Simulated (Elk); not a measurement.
Runs of Elk 11.2.3 (patched build) on AlSn. The structure is hexagonal, space group P-6m2 (No. 187). Conventional cell: a = 4.198 Å, b = 4.198 Å, c = 3.307 Å, α = 90.00°, β = 90.00°, γ = 120.00°. Around Sn (site symmetry -6m2) lie 6 Al at 2.93 Å and 2 Sn at 3.31 Å. Al (site symmetry -6m2) has 6 Sn at 2.93 Å and 2 Al at 3.31 Å as nearest neighbours. The cell comes from a database or a generator and needn't be the stable form of this composition.

```csv
task,level,potentials or basis,cell,tasks,muffin-tin radii,gmaxvr,nxlo,lorbcnd,rgkmax,gap on the mesh (eV),V0 of scaled cells (Å³/atom),B0 (GPa)
single point,PBE,APW+lo converged,as given,"[0, 33, 43, 53]","Al 2.2, Sn 2.6 bohr",20,2,yes,10,none,-,-
equation of state,PBE,APW+lo converged,as given,-,"Al 2.2, Sn 2.6 bohr",20,2,yes,10,-,25.36,50
equation of state,PBEsol,APW+lo converged,as given,-,"Sn 2.6, Al 2.2 bohr",20,2,yes,10,-,(a),57
single point,PBE,APW+lo,as given,[0],"Al 2.2, Sn 2.6 bohr",14,-,-,8,none,-,-
single point,PBE,APW+lo converged,"atoms moved at random, drawn with an rms of 0.05 Å",[0],"Al 2.2, Sn 2.6 bohr",20,2,yes,10,none,-,-
```

Alike in all rows: no spin polarisation; k mesh 7 × 7 × 8; smearing fermi-dirac 0.05 eV.

Fill in the values left out.

(a) 24.39.

Caveats: some core charge leaks from the spheres (some runs); the cell was scaled at fixed shape and fractional positions, which overstates the stiffness of a crystal with free parameters, most of all of layers and chains (some runs).

A k mesh can miss the band edges, and the runs leave out spin-orbit coupling on Sn.

A gap of «none» marks a metal or a gap under the smearing width.

Wall-clock times with 2 atoms in the input: PBE single point (4 runs), 45 s to 29 min each on 2 threads of Arm Neoverse V1; PBEsol equation of state, 25 min on 2 threads of Arm Neoverse V2. Launch command: `OMP_NUM_THREADS=2 elk`. Each time covers all that its run computed. The hosts were shared, so the times are rough.
